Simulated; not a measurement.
# BW2: what changed settings do, part 2 of 2

Aim: change settings of a sound input for BW2 at random, sound and unsound, see how each run ends, and step back from each failure until it runs.

DFT PBE, scalar-relativistic, plane waves, PAW for the reference; the trials change it, as their inputs show. The steps go on from the part before.

These settings were drawn at random to show what each does; none of the numbers is a converged property of the crystal.

The input of step 2, to which the differences refer:

```yaml
crystal:
  lattice:
    - [-2.784, 2.784, 2.372]
    - [2.784, -2.784, 2.372]
    - [2.784, 2.784, -2.372]
  atoms:
    - { symbol: B, position: [0.25, 0.25, 0.0] }
    - { symbol: B, position: [0.75, 0.75, 0.0] }
    - { symbol: W, position: [0.6692, 0.1692, 0.8384] }
    - { symbol: W, position: [0.1692, 0.3308, 0.5] }
    - { symbol: W, position: [0.3308, 0.8308, 0.1616] }
    - { symbol: W, position: [0.8308, 0.6692, 0.5] }
basis:
  ecutwfc: 420
kpoints:
  mp_grid: { grid: [4, 4, 4] }
hamiltonian:
  xc: pbe
scf:
  occupations: { method: gaussian, width: 0.1 }
output:
  forces: true
  stress: true
  eigenvalues: true
```

## 6. Trial 3

Edit input.yaml of step 2 so:

```diff
@@ -19,3 +19,7 @@
 scf:
-  occupations: { method: gaussian, width: 0.1 }
+  occupations: { method: methfessel_paxton, width: 0.0017 }
+  mixing: { beta: -0.3 }
+  initial_density: { chi_scale: 0, normalization: atom }
+  convergence: { dr2_threshold: "1e-12 eV" }
+  max_iter: 74
 output:
```

Launch:

```bash
$ dft run input.yaml --threads 1 --pin off --max-ram 1331MiB --backend cpu --events-out ev --progress --plain --runs-dir out
```

The program printed:

```text
Error: invalid value for `scf.mixing.beta`: must be finite and in (0, 1]; got -0.3
```

Wall time 0.01 s (1 thread, shared host); peak memory 0.05 GiB.

The program refuses the input.

## 7. Trial 3, with the mixing set back

Edit input.yaml of step 6 so:

```diff
@@ -20,4 +20,2 @@
   occupations: { method: methfessel_paxton, width: 0.0017 }
-  mixing: { beta: -0.3 }
-  initial_density: { chi_scale: 0, normalization: atom }
   convergence: { dr2_threshold: "1e-12 eV" }
```

Launch:

```bash
$ dft run input.yaml --threads 1 --pin off --max-ram 1331MiB --backend cpu --events-out ev --progress --plain --runs-dir out
```

The program printed (excerpt; [...] marks lines left out):

```text
[...]
SCF converged after 10 iterations
Stability not checked: this state was not tested for a lower state beside it, because cold or Methfessel-Paxton smearing, or corrected tetrahedra, fill the levels in a way that the test cannot read (fill_not_monotonic; see scf.lower_state_search)
Free energy (F): -41852.677703 eV
[...]
E sigma→0 (E₀):  -41852.677672 eV
Entropy (-TS):   -0.000125 eV (-0.021 meV/atom)
Fermi energy:    21.762512 eV
[...]
--- Forces (eV/Å), atoms counted from 1 ---
  atom   1  B      0.00000000     0.00000000     0.00000000
  atom   2  B     -0.00000000     0.00000000     0.00000000
  atom   3  W      0.21739755     0.21739755     0.00000000
  atom   4  W     -0.21739755     0.21739755     0.00000000
  atom   5  W     -0.21739755    -0.21739755     0.00000000
  atom   6  W      0.21739755    -0.21739755     0.00000000
[...]
--- Stress (GPa, compression-positive) ---
        4.882863      -0.000000       0.000000
       -0.000000       4.882863       0.000000
        0.000000      -0.000000       4.256623
  P = ⅓ Tr σ = 4.6741 GPa (46.741 kbar)
--- Band table (eV; the first three rows and the last of 13) ---
[...]
```

Wall time 3.1 s (1 thread of an Arm CPU, shared host); peak memory 0.32 GiB.

The run converges in 10 SCF iterations on 13 irreducible k-points: energy 0.98 meV per atom above the reference, pressure 4.67 GPa, largest force 0.307 eV/Å, no gap on the mesh.

## 8. Trial 4

Edit input.yaml of step 2 so:

```diff
@@ -19,3 +19,4 @@
 scf:
-  occupations: { method: gaussian, width: 0.1 }
+  occupations: { method: methfessel_paxton }
+  convergence: { dr2_threshold: "1e-6 eV" }
 output:
```

Launch:

```bash
$ dft run input.yaml --threads 1 --pin off --max-ram 1331MiB --backend cpu --events-out ev --progress --plain --runs-dir out
```

The program printed (excerpt; [...] marks lines left out):

```text
Warning: scf.convergence.dr2_threshold = 1e-6 eV is looser than this run's default, which is 1e-7 eV or tighter. The error in the forces grows as the threshold's square root, so leave the key out unless less accurate forces are enough
Warning: output.stress: scf.convergence.dr2_threshold = 1e-6 eV is looser than the 6e-10 eV advised for a printed stress (1e-10 eV for each atom of the cell: 6). What an SCF threshold leaves in a stress goes as its square root, and in the free energy as the threshold itself, and one [...]
Warning: RAYON_NUM_THREADS=1 ignored (pool sized by the plan → 1); use --threads N
[...]
Pseudopotentials: kind: paw
Pseudopotential: B, paw, valence charge 3, recommended cutoff 420 eV (normal), B.paw
Pseudopotential: W, paw, valence charge 14, recommended cutoff 420 eV (normal), W.paw
Functional definition: PBE
[...]
Crystal: 6 atoms, lattice volume = 73.538 Å³
Basis set: ecut = 420 eV, 1463 PW (Γ), exchange–correlation on 64×64×64 points (8 copies of the dense FFT grid, shifted against one another)
Bands: 38, of which v1, the nominal top of the filled ones, is band 31 counted from 1 (30 counted from 0)
[...]
SCF iter   5: F=-41852.683505 eV  HF=-41852.683505 eV  |F-HF|=9.44e-9  |Δ(HF+E_count)|=   2.57e-8  S|Δr|=    0.00e0  Δρ=8.10e-6  dr2=3.01e-8  ethr=7.70e-10  ⟨swp⟩=2.3  Hψ=1561  notcnv=0
[...]
SCF converged after 5 iterations
Stability not checked: this state was not tested for a lower state beside it, because cold or Methfessel-Paxton smearing, or corrected tetrahedra, fill the levels in a way that the test cannot read (fill_not_monotonic; see scf.lower_state_search)
Free energy (F): -41852.683505 eV
[...]
E sigma→0 (E₀):  -41852.682423 eV
Entropy (-TS):   -0.004331 eV (-0.722 meV/atom)
Fermi energy:    21.764481 eV
[...]
--- Forces (eV/Å), atoms counted from 1 ---
  atom   1  B     -0.00000000     0.00000000     0.00000000
  atom   2  B      0.00000000     0.00000000     0.00000000
  atom   3  W      0.20555181     0.20555181     0.00000000
  atom   4  W     -0.20555181     0.20555181     0.00000000
  atom   5  W     -0.20555181    -0.20555181     0.00000000
  atom   6  W      0.20555181    -0.20555181    -0.00000000
[...]
--- Stress (GPa, compression-positive) ---
        4.733228      -0.000000       0.000000
       -0.000000       4.733228      -0.000000
        0.000000      -0.000000       4.464334
  P = ⅓ Tr σ = 4.6436 GPa (46.436 kbar)
--- Band table (eV; the first three rows and the last of 13) ---
[...]
```

It took 2.8 s on 1 thread of an Arm CPU, shared host; peak memory 0.32 GiB.

The run converges in 5 SCF iterations on 13 irreducible k-points: energy 0.19 meV per atom above the reference, pressure 4.64 GPa, largest force 0.291 eV/Å, no gap on the mesh. It warns that the SCF threshold is loose for the forces; that the typed SCF threshold is loose for the stress.

## 9. Trial 5

Edit input.yaml of step 2 so:

```diff
@@ -15,7 +15,11 @@
 kpoints:
-  mp_grid: { grid: [4, 4, 4] }
+  mp_grid: { grid: [2, 2, 2], shift: [0.5, 0.5, 0] }
 hamiltonian:
   xc: pbe
+  hubbard: { sites: [{ species: W, l: d, u_eff: 6.7 }] }
+  dispersion: none
 scf:
   occupations: { method: gaussian, width: 0.1 }
+  eigensolver: { real_solve: false }
+  max_iter: 53
 output:
```

Launch:

```bash
$ dft run input.yaml --threads 1 --pin off --max-ram 1331MiB --backend cpu --events-out ev --progress --plain --runs-dir out
```

The program printed (excerpt; [...] marks lines left out):

```text
Warning: crystal.symmetry: narrowed to the stabiliser of the k-point mesh — unitary ops 16 → 8; excluded 8 operations that carry a point of the 2×2×2 mesh (shift [0.5, 0.5, 0]) off the mesh (the run samples exactly the mesh kpoints.mp_grid names, as under crystal.symmetry.detect: false, [...]
Warning: RAYON_NUM_THREADS=1 ignored (pool sized by the plan → 1); use --threads N
B: projections on atomic orbitals take those of the free atom [He] 2s2 2p1, of charge +0.00 (hamiltonian.pseudopotentials.projection_atoms); the dataset's partial waves leave at most 3.0e-9 of an orbital's norm unspanned inside its sphere
W: projections on atomic orbitals take those of the free atom [Kr 4d10 4f14] 5s2 5p6 5d4 6s2, of charge +0.00 (hamiltonian.pseudopotentials.projection_atoms); the dataset's partial waves leave at most 6.5e-5 of an orbital's norm unspanned inside its sphere
[...]
Pseudopotentials: kind: paw
Pseudopotential: B, paw, valence charge 3, recommended cutoff 420 eV (normal), B.paw
[...]
Symmetry: 8 space group operations
k-points: 3 of 8
[...]
SCF iter   1: F=—  HF=-41821.217274 eV  |F-HF|=—  |Δ(HF+E_count)|=         —  Δρ=9.52e-2  dr2=1.10e1  ethr=3.10e-3  ⟨swp⟩=5.3  Hψ=447  notcnv=0
[...]
SCF iter  11: F=-41819.897155 eV  HF=-41819.897155 eV  |F-HF|=6.05e-8  |Δ(HF+E_count)|=   7.38e-7  Δρ=1.12e-5  dr2=4.34e-8  ethr=1.61e-10  ⟨swp⟩=11.3  Hψ=529  notcnv=0
[...]
SCF converged after 11 iterations
Free energy (F): -41819.897155 eV
[...]
E sigma→0 (E₀):  -41819.897150 eV
Entropy (-TS):   -0.000011 eV (-0.002 meV/atom)
Fermi energy:    21.674680 eV
[...]
--- Forces (eV/Å), atoms counted from 1 ---
  atom   1  B      0.00000000     0.00000000     0.00000000
  atom   2  B      0.00000000     0.00000000     0.00000000
  atom   3  W      1.38369400     1.38369400     0.00000000
  atom   4  W     -1.31738718     1.31738718     0.00000000
  atom   5  W     -1.38369400    -1.38369400     0.00000000
  atom   6  W      1.31738718    -1.31738718     0.00000000
[...]
--- Stress (GPa, compression-positive) ---
        2.151113      -3.414299       0.000000
       -3.414299       2.151113       0.000000
        0.000000       0.000000      20.786977
  P = ⅓ Tr σ = 8.3631 GPa (83.631 kbar)
--- Band table (eV) ---
[...]
Occupation matrices written to <dir>
```

Wall time 3 s (1 thread of an Arm CPU, shared host); peak memory 0.28 GiB.

The run converges in 11 SCF iterations on 3 irreducible k-points: pressure 8.36 GPa, largest force 1.957 eV/Å, gap between the k-points 0.56 eV. It warns that the mesh lowers the symmetry. Under a U the state reached may not be the lowest.

## 10. Results

This closing draws on all 2 parts.

```
trial                                                                                                                 keys drawn  first outcome    set back  last run, energy against the reference (per atom)  its CPU time
    1                                                                       the structure, the wavefunction cutoff, the k-points      converged        none                                           13.29 eV         1.2 s
    2  the wavefunction cutoff, the k-points, the mixing, the occupations, the density cutoff, the spin settings, the functional        refused  the mixing                                                n/a         7.7 s
    3                                                                                the SCF limits, the mixing, the occupations        refused  the mixing                                           0.98 meV         3.1 s
    4                                                                                            the SCF limits, the occupations      converged        none                                           0.19 meV         2.7 s
    5                                                      the Hubbard term, the dispersion correction, the k-points, the solver      converged        none                                                n/a           3 s
```

Of the 5 drawn inputs in this table 3 converged at once. Energies (at zero smearing) are compared only where functional, U, dispersion, potentials, charge, fields and number of atoms are the reference's. The inputs are trials, many of them unsound on purpose. Their numbers show the effect of the settings and aren't properties of the material.
